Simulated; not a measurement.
# BN (P6_3mc): energy and pressure against volume

How does BN (P6_3mc) respond to strong compression and slight expansion?

The COD entry's cell or inner coordinates are ideal or old and differ from later refinements, so a difference from it is no clean test against experiment.

Method: DFT PBE, scalar-relativistic, plane waves, PAW.

The runs add the D3(BJ) dispersion term to the functional named.

## (1) The structure to begin with

The structure is hexagonal, space group P6_3mc (No. 186). The conventional cell has a = 2.542 Å, b = 2.542 Å, c = 4.204 Å, α = 90.00°, β = 90.00°, γ = 120.00°. B (site symmetry 3m) has 4 N at 1.56 to 1.57 Å as nearest neighbours. N (site symmetry 3m) has 4 B at 1.56 to 1.57 Å as nearest neighbours.

As a file:

```cif
data_structure
_symmetry_space_group_name_H-M 'P6_3mc'
_symmetry_Int_Tables_number 186
_cell_length_a 2.5416
_cell_length_b 2.5416
_cell_length_c 4.2036
_cell_angle_alpha 90.000
_cell_angle_beta 90.000
_cell_angle_gamma 120.000
_cell_volume 23.52
loop_
_atom_site_label
_atom_site_type_symbol
_atom_site_symmetry_multiplicity
_atom_site_Wyckoff_symbol
_atom_site_fract_x
_atom_site_fract_y
_atom_site_fract_z
_atom_site_occupancy
B1 B 2 b 0.66667 0.33333 0.00024 1
N1 N 2 b 0.66667 0.33333 0.37476 1
```

This cell comes from an earlier session at PBE: 5.879 Å³/atom at 0.00 GPa, on a 12×12×6 mesh.

## (2) Volume × 0.96

Input file input.yaml:

```yaml
crystal:
  lattice:
    - [2.5072943752, 0.0, 0.0]
    - [-1.2536471876, 2.1713806237, 0.0]
    - [0.0, 0.0, 4.1467608783]
  atoms:
    - { symbol: B, position: [0.6666666667, 0.3333333333, 0.0002396181] }
    - { symbol: B, position: [0.3333333333, 0.6666666667, 0.5002396181] }
    - { symbol: "N", position: [0.6666666667, 0.3333333333, 0.3747603819] }
    - { symbol: "N", position: [0.3333333333, 0.6666666667, 0.8747603819] }
basis:
  ecutwfc: 420
  ecutrho_ratio: 4
kpoints:
  mp_grid: { grid: [12, 12, 6] }
hamiltonian:
  xc: pbe
  dispersion: d3bj
scf:
  occupations: { method: gaussian, width: 0.05 }
output:
  forces: true
  stress: true
  eigenvalues: true
relax:
  f_tol: 0.01
  max_steps: 40
  cell: { stress_tol: 0.1, fix: [volume] }
```

The run is started by

```
$ dft run input.yaml --threads 1 --pin off --max-ram 2560MiB --backend cpu --events-out ev --progress --plain --runs-dir out
```

After this run come: Volume × 1.04; Volume × 0.92; Volume × 0.88; Volume × 0.84; Volume × 0.8.

What does the calculation give? Wanted: range of pressure; V0; B0; B0′.

As calculated:

```
         quantity               value
range of pressure  -13.9 to 127.4 GPa
         V0 (fit)        5.88 Å³/atom
         B0 (fit)             381 GPa
        B0′ (fit)                3.65
```

A third-order Birch-Murnaghan fit follows the points with an rms miss of 0.01 meV/atom. Shape and atoms relax at each volume. Other structures may be lower in enthalpy at these pressures.

**Sources of the measured values.**

Q: What are the lattice constants?
A: High-resolution electron microscopy of a relaxed epitaxial film on c-plane sapphire gives approximately a = 2.58 Å and c = 4.29 Å [2]. The c value is unusually long, as bulk samples usually give about 4.2 Å. Zero-point motion lengthens both constants by roughly 0.01 Å over a static calculation, but it is present in film and bulk alike and so doesn't explain the excess.

Q: How stiff is it?
A: A Young's modulus of about 860 GPa is quoted from earlier work on a millimetre-size bulk crystal of 98% purity [2]. Nanoindentation of the sapphire-supported film along [0001], to a depth of only 15 nm, gives 339 GPa [2]. The film value lies even below the modulus of sapphire, roughly 400 GPa, so the substrate alone can't explain it; defects in the film may contribute. The bulk value is the better one for comparison with a perfect crystal.

Q: When does hexagonal BN transform?
A: On compression at room temperature, a Raman frequency drops abruptly near 13 GPa, with small hysteresis [1]. The authors believe that the new phase is wurtzite, citing earlier x-ray work and calculations [1]. This onset need not match a computed enthalpy crossing.

Q: How does the Raman mode then shift?
A: It rises by about 3.8 cm⁻¹/GPa above the transition [1].

Sources

[1] "Comparative High Pressure Raman Study of Boron Nitride Nanotubes and Hexagonal Boron Nitride" (2006, arXiv:cond-mat/0603223)
[2] "Chemically stabilized epitaxial wurtzite-BN thin film" (2018, arXiv:1801.09329)

Wall-clock times with 4 atoms in the input, where recorded: PBE+D3(BJ) fixed-volume relaxation (6 runs), 9.9 to 15 s each; PBE+D3(BJ) cell relaxation, 26 s. They ran on one thread of Intel Xeon Platinum 8488C (Sapphire Rapids). This isn't a like-for-like benchmark. The hosts were shared, and the program was a development build.
